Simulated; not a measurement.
# CdF3: what a guessed cell relaxes into, part 2 of 3

Aim: relax a trial structure of CdF3 and see where it ends, then test the end with a random kick.

DFT PBE, scalar-relativistic, plane waves, PAW.

## (6) Final relaxation

The end of the coarse run is made exact in the group found at a tolerance of 0.06 Å and reduced to its primitive cell.

File input.yaml:

```yaml
crystal:
  lattice:
    - [0.0, 2.8416514083, 2.8416514083]
    - [2.8416514083, 0.0, 2.8416514083]
    - [2.8416514083, 2.8416514083, 0.0]
  atoms:
    - { symbol: Cd, position: [0.0, 0.0, 0.0] }
    - { symbol: F, position: [0.25, 0.25, 0.25], spin: 0.37 }
    - { symbol: F, position: [0.75, 0.75, 0.75], spin: 0.37 }
    - { symbol: F, position: [0.5, 0.5, 0.5], spin: 0.37 }
basis:
  ecutwfc: 420
kpoints:
  mp_grid: { grid: [14, 14, 14] }
hamiltonian:
  xc: pbe
scf:
  occupations: { method: gaussian, width: 0.1 }
output:
  forces: true
  stress: true
  eigenvalues: true
  populations: true
magnetization:
  spin_polarized: true
relax:
  adjacent_minimum: "off"
  f_tol: 0.01
  max_steps: 80
  cell: { stress_tol: 0.05 }
```

Command:

```sh
$ dft run input.yaml --threads 1 --pin off --max-ram 2048MiB --backend cpu --events-out ev --progress --plain --runs-dir out
```

Output, shortened:

```text
Warning: RAYON_NUM_THREADS=1 ignored (pool sized by the plan → 1); use --threads N
[...]
Pseudopotentials: kind: paw
Pseudopotential: Cd, paw, valence charge 20, recommended cutoff 420 eV (normal), Cd.paw
Pseudopotential: F, paw, valence charge 7, recommended cutoff 420 eV (normal), F.paw
Functional definition: PBE
[...]
Crystal: 4 atoms, lattice volume = 45.893 Å³
[...]
  atoms:
    - { symbol: Cd, position: [3.971192854596128e-37, 6.839276582915539e-36, -4.4124365051067995e-36] }
    - { symbol: F, position: [0.25, 0.25, 0.25] }
    - { symbol: F, position: [0.7499999999999999, 0.7499999999999999, 0.7499999999999999] }
    - { symbol: F, position: [0.5, 0.5, 0.5] }
--- Löwdin populations: 4 sites ---
  site symbol       q [e]    m [muB]
     0     Cd     18.4176     0.0001
     1      F      7.5536     0.2233
     2      F      7.5536     0.2233
     3      F      7.3529     0.5655
  spilling = 0.002982 (of n_electrons = 41.000000)
```

Wall time 81 s (1 thread of Arm Neoverse N1, shared host); peak memory 0.49 GiB.

Step by step:

| step | E - E(step 1) (eV/cell) | largest force component (eV/Å) | pressure (GPa) | volume (Å³) |
| --- | --- | --- | --- | --- |
| 1 | 0.0000 | 0.0000 | 0.07 | 45.89 |
| 2 | 0.0002 | 0.0000 | -0.01 | 45.93 |
| 3 | 0.0000 | 0.0000 | 0.00 | 45.93 |

Step 1 is the start. Step 3 repeats the geometry before it on a plane-wave basis chosen anew for that cell, so its energy need not be comparable with the rows above.

Lengths and angles in the start's conventional setting:

|  | before | after | change |
| --- | --- | --- | --- |
| a (Å) | 5.683 | 5.685 | 0.0 % |
| b (Å) | 5.683 | 5.685 | 0.0 % |
| c (Å) | 5.683 | 5.685 | 0.0 % |
| volume (Å³/atom) | 11.47 | 11.48 | +0.1 % |
| shortest distance (Å) | 2.461 | 2.462 | 0.0 % |
| space group (0.01 Å) | Fm-3m | Fm-3m | same |

Forces and stress were held to the start's 48 operations: a distortion of lower symmetry was not tested.

By site:

```
atom  moment in the atom's sphere (μB)  Löwdin electrons
 Cd1                              0.02             18.42
  F2                              0.22              7.55
  F3                              0.22              7.55
  F4                              0.56              7.35
```

## (7) Changed: mp_grid.grid [11, 11, 11], preconditioner none

Changes to input.yaml since step 6:

```diff
@@ -13,3 +13,3 @@
 kpoints:
-  mp_grid: { grid: [14, 14, 14] }
+  mp_grid: { grid: [11, 11, 11] }
 hamiltonian:
@@ -18,7 +18,7 @@
   occupations: { method: gaussian, width: 0.1 }
+  mixing: { preconditioner: none }
 output:
   forces: true
+  eigenvalues: true
   stress: true
-  eigenvalues: true
-  populations: true
 magnetization:
```

Command:

```sh
$ dft run input.yaml --threads 1 --pin off --max-ram 2048MiB --backend cpu --events-out ev --progress --plain --runs-dir out
```

Output:

```text
Warning: RAYON_NUM_THREADS=1 ignored (pool sized by the plan → 1); use --threads N
The last accepted step is kept in <dir> (removed where the run ends without a failure and the disk answers)
[... 9 set-up lines as earlier in the session ...]
Crystal: 4 atoms, lattice volume = 45.893 Å³
Basis set: ecut = 420 eV, 893 PW (Γ), exchange–correlation on 54×54×54 points (8 copies of the dense FFT grid, shifted against one another)
Bands: 26, of which v1, the nominal top of the filled ones, is band 21 counted from 1 (20 counted from 0)
[... 1 set-up line as earlier in the session ...]
Space group: Fm-3m (ITA 225), of the structure as read, at distance tolerance 3.6e-5 Å
Magnetic group: BNS 225.116 (UNI 1618), of the structure as read, at distance tolerance 3.6e-5 Å
k-points: 56 of 1331
[... 5 set-up lines as earlier in the session ...]
Initial density: superposition of atomic densities (chi_scale 0.1, normalization cell, long waves kept (reshape's long-wave potential 0.01 eV rms))
Starting moments: Σ|m| = 1.11 μB on 3 of 4 sites
[... 2 set-up lines as earlier in the session ...]
SCF iter   1: F=—  HF=-10684.199636 eV  |F-HF|=—  |Δ(HF+E_count)|=         —  Δρ=1.22e-1 (↑1.11e-1 ↓1.22e-1)  dr2=2.27e1  dr2_m=3.17e-1  M=1.021 μB ∫|m|=1.110 μB  β_m=0.30  ethr=3.10e-3  ⟨swp⟩=5.5  Hψ=11533  notcnv=0
SCF iter   2: F=—  HF=-10676.987401 eV  |F-HF|=—  |Δ(HF+E_count)|=    7.21e0  Δρ=3.83e-2 (↑3.54e-2 ↓3.83e-2)  dr2=2.14e0  dr2_m=9.83e-3  M=1.000 μB ∫|m|=1.053 μB  β_m=0.30  ethr=3.10e-3  ⟨swp⟩=3.4  Hψ=7122  notcnv=0  defer=105
SCF iter   3: F=—  HF=-10676.744832 eV  |F-HF|=—  |Δ(HF+E_count)|=   2.43e-1  Δρ=5.41e-2 (↑1.65e-2 ↓5.41e-2)  dr2=1.73e0  dr2_m=2.31e-1  M=1.000 μB ∫|m|=1.067 μB  β_m=0.30  ethr=3.10e-3  ⟨swp⟩=2.0  Hψ=5751  notcnv=0  defer=112
SCF iter   4: F=—  HF=-10676.497346 eV  |F-HF|=—  |Δ(HF+E_count)|=   2.47e-1  Δρ=1.24e-2 (↑1.24e-2 ↓1.02e-2)  dr2=9.78e-2  dr2_m=2.75e-3  M=1.000 μB ∫|m|=1.054 μB  β_m=0.30  ethr=3.10e-3  ⟨swp⟩=2.0  Hψ=4255  notcnv=0  defer=112
SCF iter   5: F=—  HF=-10676.495210 eV  |F-HF|=—  |Δ(HF+E_count)|=   2.14e-3  Δρ=6.55e-3 (↑6.55e-3 ↓5.85e-3)  dr2=1.55e-2  dr2_m=3.10e-3  M=1.000 μB ∫|m|=1.055 μB  β_m=0.30  ethr=2.38e-4  ⟨swp⟩=2.4  Hψ=4805  notcnv=0  defer=112
Mixer restart at iter 5: flushing history
spin-set hold released at iteration 5 (site moments contracting): the magnetisation degrees of freedom join the quasi-Newton model from the next iteration; the mixer history was flushed
SCF iter   6: F=—  HF=-10676.498555 eV  |F-HF|=—  |Δ(HF+E_count)|=   3.35e-3  Δρ=6.31e-3 (↑4.00e-3 ↓6.31e-3)  dr2=1.16e-2  dr2_m=5.39e-3  M=1.000 μB ∫|m|=1.056 μB  β_m=0.48  ethr=3.77e-5  ⟨swp⟩=1.6  Hψ=3557  notcnv=0  defer=112
SCF iter   7: F=—  HF=-10676.505568 eV  |F-HF|=—  |Δ(HF+E_count)|=   7.01e-3  Δρ=6.55e-3 (↑3.78e-3 ↓6.55e-3)  dr2=3.91e-2  dr2_m=1.23e-3  M=1.000 μB ∫|m|=1.057 μB  β_m=0.40  ethr=2.83e-5  ⟨swp⟩=2.3  Hψ=4641  notcnv=0  defer=112
SCF iter   8: F=—  HF=-10676.502752 eV  |F-HF|=—  |Δ(HF+E_count)|=   2.82e-3  Δρ=1.22e-3 (↑4.74e-4 ↓1.22e-3)  dr2=3.61e-4  dr2_m=2.71e-4  M=1.000 μB ∫|m|=1.059 μB  β_m=0.48  ethr=2.83e-5  ⟨swp⟩=2.2  Hψ=4428  notcnv=0  defer=112
SCF iter   9: F=—  HF=-10676.502794 eV  |F-HF|=—  |Δ(HF+E_count)|=   4.18e-5  Δρ=5.08e-4 (↑2.01e-4 ↓5.08e-4)  dr2=5.61e-5  dr2_m=4.56e-5  M=1.000 μB ∫|m|=1.059 μB  β_m=0.61  ethr=8.80e-7  ⟨swp⟩=1.3  Hψ=3629  notcnv=0  defer=112
SCF iter  10: F=—  HF=-10676.503102 eV  |F-HF|=—  |Δ(HF+E_count)|=   3.08e-4  Δρ=2.02e-4 (↑1.18e-4 ↓2.02e-4)  dr2=2.04e-5  dr2_m=5.21e-6  M=1.000 μB ∫|m|=1.059 μB  β_m=0.54  ethr=1.37e-7  ⟨swp⟩=2.5  Hψ=5101  notcnv=0  defer=112
SCF iter  11: F=—  HF=-10676.503098 eV  |F-HF|=—  |Δ(HF+E_count)|=   3.33e-6  Δρ=6.22e-5 (↑2.26e-5 ↓6.22e-5)  dr2=1.32e-6  dr2_m=6.38e-7  M=1.000 μB ∫|m|=1.059 μB  β_m=0.71  ethr=4.99e-8  ⟨swp⟩=2.0  Hψ=3532  notcnv=0  defer=112
SCF iter  12: F=-10676.503099 eV  HF=-10676.503099 eV  |F-HF|=1.58e-9  |Δ(HF+E_count)|=   7.80e-8  Δρ=2.61e-6 (↑2.58e-6 ↓2.61e-6)  dr2=1.64e-9  dr2_m=1.58e-9  M=1.000 μB ∫|m|=1.059 μB  ethr=2.44e-10  ⟨swp⟩=8.5  Hψ=12671  notcnv=0
SCF 1 converged in 12 iterations: F = -10676.503099 eV  dr2 = 1.64e-9
relax step   1: F+E_penalty+E_count = -10676.50309857 eV  Δ(F+E_penalty+E_count) = +0.000e0 eV  max|allowed force component| = 1.388e-17 eV/Å  Δτ_max = 0.0000 Å  P = +0.067 GPa  Ω = 45.893 Å³  (12 SCF iters, dr2 threshold 1.00e-7 eV, accepted)
Crystal: 4 atoms, lattice volume = 45.926 Å³
Initial density: handed on by an earlier stage of this run
Starting moments: Σ|m| = 1.11 μB on 3 of 4 sites; this step starts from the density that it was given
Initial wavefunctions: those handed on with the density
iter 1 solved again at ethr=1.95e-8 eV; its pass at ethr=3.10e-3 eV (dr2=8.00e-6 eV) is discarded
SCF iter   1: F=—  HF=-10676.502924 eV  |F-HF|=—  |Δ(HF+E_count)|=         —  Δρ=5.27e-5 (↑4.72e-5 ↓5.27e-5)  dr2=6.88e-6  dr2_m=1.23e-7  M=1.000 μB ∫|m|=1.059 μB  β_m=0.30  ethr=1.95e-8  ⟨swp⟩=2.5  Hψ=13319  notcnv=0
SCF iter   2: F=—  HF=-10676.502922 eV  |F-HF|=—  |Δ(HF+E_count)|=   2.17e-6  Δρ=4.33e-5 (↑2.83e-5 ↓4.33e-5)  dr2=1.64e-6  dr2_m=9.01e-8  M=1.000 μB ∫|m|=1.059 μB  β_m=0.33  ethr=1.68e-8  ⟨swp⟩=2.1  Hψ=3740  notcnv=0
SCF iter   3: F=—  HF=-10676.502922 eV  |F-HF|=—  |Δ(HF+E_count)|=   1.46e-7  Δρ=5.21e-5 (↑2.28e-5 ↓5.21e-5)  dr2=2.04e-6  dr2_m=1.51e-7  M=1.000 μB ∫|m|=1.059 μB  β_m=0.28  ethr=4.00e-9  ⟨swp⟩=2.2  Hψ=3914  notcnv=0
SCF iter   4: F=—  HF=-10676.502922 eV  |F-HF|=—  |Δ(HF+E_count)|=   2.69e-7  Δρ=1.76e-5 (↑1.32e-5 ↓1.76e-5)  dr2=1.80e-7  dr2_m=1.76e-8  M=1.000 μB ∫|m|=1.059 μB  β_m=0.37  ethr=4.00e-9  ⟨swp⟩=1.3  Hψ=2951  notcnv=0
iter 5 did not close the SCF: its close was put off for a magnetic moment that had not settled (scf_convergence_deferred on its scf_iter line)
SCF iter   5: F=-10676.502922 eV  HF=-10676.502922 eV  |F-HF|=1.42e-9  |Δ(HF+E_count)|=   4.49e-8  Δρ=5.02e-6 (↑3.17e-6 ↓5.02e-6)  dr2=8.32e-9  dr2_m=3.65e-9  M=1.000 μB ∫|m|=1.059 μB  β_m=0.44  ethr=2.78e-11  ⟨swp⟩=2.0  Hψ=10999  notcnv=0
SCF iter   6: F=-10676.502922 eV  HF=-10676.502922 eV  |F-HF|=6.75e-10  |Δ(HF+E_count)|=   1.62e-9  Δρ=2.41e-6 (↑9.95e-7 ↓2.41e-6)  dr2=1.46e-9  dr2_m=1.09e-9  M=1.000 μB ∫|m|=1.059 μB  ethr=2.03e-11  ⟨swp⟩=1.0  Hψ=8627  notcnv=0
SCF 2 converged in 6 iterations: F = -10676.502922 eV  dr2 = 1.46e-9
relax step   2: F+E_penalty+E_count = -10676.50292179 eV  Δ(F+E_penalty+E_count) = +1.768e-4 eV  max|allowed force component| = 4.048e-17 eV/Å  Δτ_max = 0.0000 Å  P = -0.005 GPa  Ω = 45.926 Å³  energy of the carried Pulay correction = -1.833e-4 eV  (6 SCF iters, dr2 threshold 1.14e-8 eV, accepted)
Initial wavefunctions: pseudopotential atomic-orbital guess (no wavefunctions were taken with the density)
iter 1 solved again at ethr=8.83e-9 eV; its pass at ethr=3.10e-3 eV (dr2=3.62e-6 eV) is discarded
SCF iter   1: F=—  HF=-10676.503183 eV  |F-HF|=—  |Δ(HF+E_count)|=         —  Δρ=7.44e-6 (↑7.44e-6 ↓6.36e-6)  dr2=1.29e-8  dr2_m=1.25e-9  M=1.000 μB ∫|m|=1.059 μB  β_m=0.30  ethr=8.83e-9  ⟨swp⟩=3.1  Hψ=19141  notcnv=0
SCF iter   2: F=—  HF=-10676.503183 eV  |F-HF|=—  |Δ(HF+E_count)|=  5.78e-10  Δρ=4.63e-6 (↑4.63e-6 ↓3.58e-6)  dr2=4.76e-9  dr2_m=3.05e-10  M=1.000 μB ∫|m|=1.059 μB  β_m=0.44  ethr=3.16e-11  ⟨swp⟩=2.0  Hψ=4706  notcnv=0
SCF iter   3: F=—  HF=-10676.503183 eV  |F-HF|=—  |Δ(HF+E_count)|=   5.27e-9  Δρ=5.93e-6 (↑1.97e-6 ↓5.93e-6)  dr2=1.95e-8  dr2_m=2.61e-9  M=1.000 μB ∫|m|=1.059 μB  β_m=0.34  ethr=1.16e-11  ⟨swp⟩=2.0  Hψ=4703  notcnv=0  recentre
SCF iter   4: F=—  HF=-10676.503183 eV  |F-HF|=—  |Δ(HF+E_count)|=   1.51e-9  Δρ=1.43e-6 (↑1.11e-6 ↓1.43e-6)  dr2=1.73e-9  dr2_m=5.96e-11  M=1.000 μB ∫|m|=1.059 μB  β_m=0.32  ethr=1.16e-11  ⟨swp⟩=2.0  Hψ=4006  notcnv=0
SCF iter   5: F=-10676.503183 eV  HF=-10676.503183 eV  |F-HF|=3.64e-12  |Δ(HF+E_count)|=  8.73e-11  Δρ=2.49e-7 (↑2.01e-7 ↓2.49e-7)  dr2=2.00e-11  dr2_m=1.16e-11  M=1.000 μB ∫|m|=1.059 μB  ethr=1.00e-12  ⟨swp⟩=3.0  Hψ=9370  notcnv=0
SCF 3 converged in 5 iterations: F = -10676.503183 eV  dr2 = 2.00e-11
relax step   3: F+E_penalty+E_count = -10676.50318284 eV  Δ(F+E_penalty+E_count) = -2.611e-4 eV  max|allowed force component| = 7.055e-17 eV/Å  Δτ_max = 0.0000 Å  P = +0.003 GPa  Ω = 45.926 Å³  stress off target by 3.31e-3 GPa  SCF on the basis re-selected at this cell (its energy is not comparable with the rows above)  (5 SCF iters)
basis re-selected at this cell: Δ(F+E_penalty+E_count) = -2.611e-4 eV, ΔP = +0.008 GPa vs the last step (what re-selecting the basis moved, of the pressure what is left beyond the Pulay correction that the steps carried, after the strain that the cell walked since its last selection, with what the two solves' SCF thresholds leave and, on support functions, any second-order correction that the steps lacked; it is no measure of the basis error at this ecutwfc). This SCF's stress stands 3.31e-3 GPa from its target on what of the cell is left free (relax.cell.stress_tol is 5.00e-2 GPa) and its largest allowed force component is 7.05e-17 eV/Å (relax.f_tol is 1.00e-2 eV/Å): within both
SCF converged after 5 iterations
Magnetization: 1.0000 μB (21.0000 up, 20.0000 down)
Absolute magnetization: 1.0595 μB (∫|ρ↑−ρ↓|, with the PAW one-centre terms)
Spin contamination: 0.0024 ħ² per cell (⟨S²⟩ above its minimum at these occupations)
Per-site moments (μB) at R_I (Å): [(0.016171107295027902, 1.0153876084041913), (0.22149530362905018, 1.0153876084041913), (0.22149530362905015, 1.0153876084041913), (0.5604013608868587, 1.0153876084041913)]
Free energy (F): -10676.503183 eV
Harris-Foulkes:  -10676.503183 eV  (|F-HF|=3.64e-12)
Internal energy: -10676.469307 eV  (E = F + TS)
E sigma→0 (E₀):  -10676.486245 eV
Entropy (-TS):   -0.033876 eV (-8.469 meV/atom)
Fermi energy:    6.225307 eV
--- Per-component energies (eV) ---
  E_band       = -509.843141
  E_kinetic    = 1117.014671
  E_local      = -4354.188491  (includes V_loc(G=0)·N_el)
  E_nonlocal   = 258.255531
  E_hartree    = 1866.723635
  E_xc         = -411.937142
  E_vxc        = -522.835546  (∫ρ·V_xc dr)
  E_paw        = -4686.439158  (= ΣΔE_a)
  E_vpaw       = -741.542815  (= ΣTr[D̂ρ^β])
  E_aug_tail   = 0.006098  (compensation charges beyond the density's cutoff)
  E_ewald      = -4465.904451
  E_smearing   = -0.033876  (= −TS)
  E_closure    = 0.000000  (closes the sum)
  Σ components = -10676.503183   (vs F -10676.503183, Δ=0.00e0)
--- Forces (eV/Å), atoms counted from 1 ---
  atom   1  Cd    -0.00000000    -0.00000000     0.00000000
  atom   2  F     -0.00000000    -0.00000000    -0.00000000
  atom   3  F      0.00000000     0.00000000     0.00000000
  atom   4  F      0.00000000     0.00000000    -0.00000000
  max |Σ_I F_I| component: 1.39e-17 eV/Å
--- Stress (GPa, compression-positive) ---
        0.003310      -0.000000      -0.000000
       -0.000000       0.003310      -0.000000
       -0.000000      -0.000000       0.003310
  P = ⅓ Tr σ = 0.0033 GPa (0.033 kbar)
--- Band table (eV; the first three rows and the last of 112) ---
  k-point 0 ↑: bands = ["-93.0116", "-54.1024", "-54.1024", "-54.1024", "-15.3651", "-14.0167", "-13.7265", "0.3860", "0.3860", "0.3860", "1.0977", "1.0977", "3.7032", "3.7032", "3.7032", "4.7785", "4.7785", "4.7785", "5.2157", "5.2157", "5.2157", "9.2918", "18.9610", "18.9610", "18.9610", "23.8749"]
  k-point 1 ↑: bands = ["-93.0116", "-54.1025", "-54.1024", "-54.1024", "-15.3345", "-14.0310", "-13.7457", "0.4031", "0.4031", "0.4311", "1.0788", "1.0788", "3.7185", "3.7185", "3.7501", "4.4779", "4.6925", "4.6925", "5.2693", "5.2874", "5.2874", "9.5653", "18.7226", "18.9156", "18.9156", "24.0096"]
  k-point 2 ↑: bands = ["-93.0116", "-54.1027", "-54.1024", "-54.1024", "-15.2466", "-14.0729", "-13.7993", "0.4439", "0.4439", "0.5698", "1.0393", "1.0393", "3.5714", "3.7578", "3.7578", "4.2437", "4.5166", "4.5166", "5.2159", "5.4234", "5.4234", "10.2239", "18.1331", "18.8132", "18.8132", "24.3537"]
  k-point 55 ↓: bands = ["-92.9907", "-54.0830", "-54.0830", "-54.0827", "-13.9692", "-13.9629", "-13.4743", "0.8819", "0.9620", "0.9784", "1.0856", "1.1080", "2.3852", "3.4871", "3.7827", "3.8403", "5.3716", "5.6971", "6.1067", "6.1179", "6.1744", "12.5179", "17.4864", "17.7761", "18.9490", "23.6502"]
--- Relaxed structure (2 steps of the walk, 2 accepted, 1 SCFs on fresh bases) ---
  F+E_penalty+E_count = -10676.50318284 eV   max|allowed force component| = 7.055e-17 eV/Å   (the final SCF, on the basis selected at the relaxed cell)
  cell:  # Å, volume = 45.9263 Å³
    - [-3.1846075205597443e-35, 2.8423481650616735, 2.8423481650616735]
    - [2.8423481650616735, 4.7769112808396154e-35, 2.8423481650616735]
    - [2.8423481650616735, 2.8423481650616735, 4.139989776727667e-35]
  atoms:
    - { symbol: Cd, position: [-4.80955579056641e-36, 1.6326015068895145e-36, -6.662779122711268e-36] }
    - { symbol: F, position: [0.25, 0.25, 0.25] }
    - { symbol: F, position: [0.75, 0.75, 0.75] }
    - { symbol: F, position: [0.5, 0.5, 0.5] }
```

It took 42 s on 1 thread of Arm Neoverse N1, shared host; peak memory 0.42 GiB.

| run | ending | energy change | pressure (GPa) | gap (eV) | abs. moment (μB) | force (eV/Å) | cycles | time |
| --- | --- | --- | --- | --- | --- | --- | --- | --- |
| step 6 | converged | 0 | 0.0 | 0.00 | 1.06 | 0.00 | - | 81 s |
| variant | converged | 0.0 meV/atom | 0.0 | 0.00 | 1.06 | 0.00 | - | 42 s |

Changing the k-point mesh and mixing leaves the energy as it was (0.0 meV/atom). Cost: 42 s against 81 s.

## (8) Kick test: the unmoved cell on a coarse mesh

File input.yaml:

```yaml
crystal:
  lattice:
    - [0.0, -2.8423643139, -2.8423643139]
    - [-2.8423643139, 0.0, -2.8423643139]
    - [2.8423643139, 2.8423643139, -5.6847286278]
  atoms:
    - { symbol: Cd, position: [0.5, 0.5, 0.5] }
    - { symbol: Cd, position: [1.0, 1.0, 0.0] }
    - { symbol: F, position: [0.625, 0.625, 0.125], spin: 0.24 }
    - { symbol: F, position: [0.125, 0.125, 0.625], spin: 0.24 }
    - { symbol: F, position: [0.875, 0.875, 0.375], spin: 0.24 }
    - { symbol: F, position: [0.375, 0.375, 0.875], spin: 0.24 }
    - { symbol: F, position: [0.25, 0.25, 0.25], spin: 0.62 }
    - { symbol: F, position: [0.75, 0.75, 0.75], spin: 0.62 }
basis:
  ecutwfc: 420
kpoints:
  mp_grid: { grid: [6, 6, 6] }
hamiltonian:
  xc: pbe
scf:
  occupations: { method: gaussian, width: 0.2 }
  lower_state_search: "off"
output:
  forces: true
  stress: true
  eigenvalues: true
  populations: true
magnetization:
  spin_polarized: true
```

Command:

```sh
$ dft run input.yaml --threads 1 --pin off --max-ram 2048MiB --backend cpu --events-out ev --progress --plain --runs-dir out
```

Output, shortened:

```text
Warning: RAYON_NUM_THREADS=1 ignored (pool sized by the plan → 1); use --threads N
[...]
[... 4 set-up lines as earlier in the session ...]
[...]
Crystal: 8 atoms, lattice volume = 91.854 Å³
[...]
        0.002583       0.002583       0.192852
  P = ⅓ Tr σ = 0.1929 GPa (1.929 kbar)
--- Band table (eV; the first three rows and the last of 64) ---
[...]
--- Löwdin populations: 8 sites ---
  site symbol       q [e]    m [muB]
     0     Cd     18.4185    -0.0005
     1     Cd     18.4185    -0.0005
     2      F      7.5551     0.2211
     3      F      7.5551     0.2211
     4      F      7.5551     0.2211
     5      F      7.5551     0.2211
     6      F      7.3491     0.5701
     7      F      7.3491     0.5701
  spilling = 0.002980 (of n_electrons = 82.000000)
```

Run time: 53 s. Hardware: 1 thread of Arm Neoverse N1, shared host; peak memory 0.51 GiB.

Site by site:

| atom | moment in the atom's sphere (μB) | Löwdin electrons |
| --- | --- | --- |
| Cd1 | 0.02 | 18.42 |
| Cd2 | 0.02 | 18.42 |
| F3 | 0.22 | 7.56 |
| F4 | 0.22 | 7.56 |
| F5 | 0.22 | 7.56 |
| F6 | 0.22 | 7.56 |
| F7 | 0.56 | 7.35 |
| F8 | 0.56 | 7.35 |

The Löwdin counts miss 0.24 of the 82 electrons, which the atomic orbitals do not span, so they are no charges.

The cell holds 8 atoms, 2 times the relaxed one.

(Continued in part 3 of 3.)
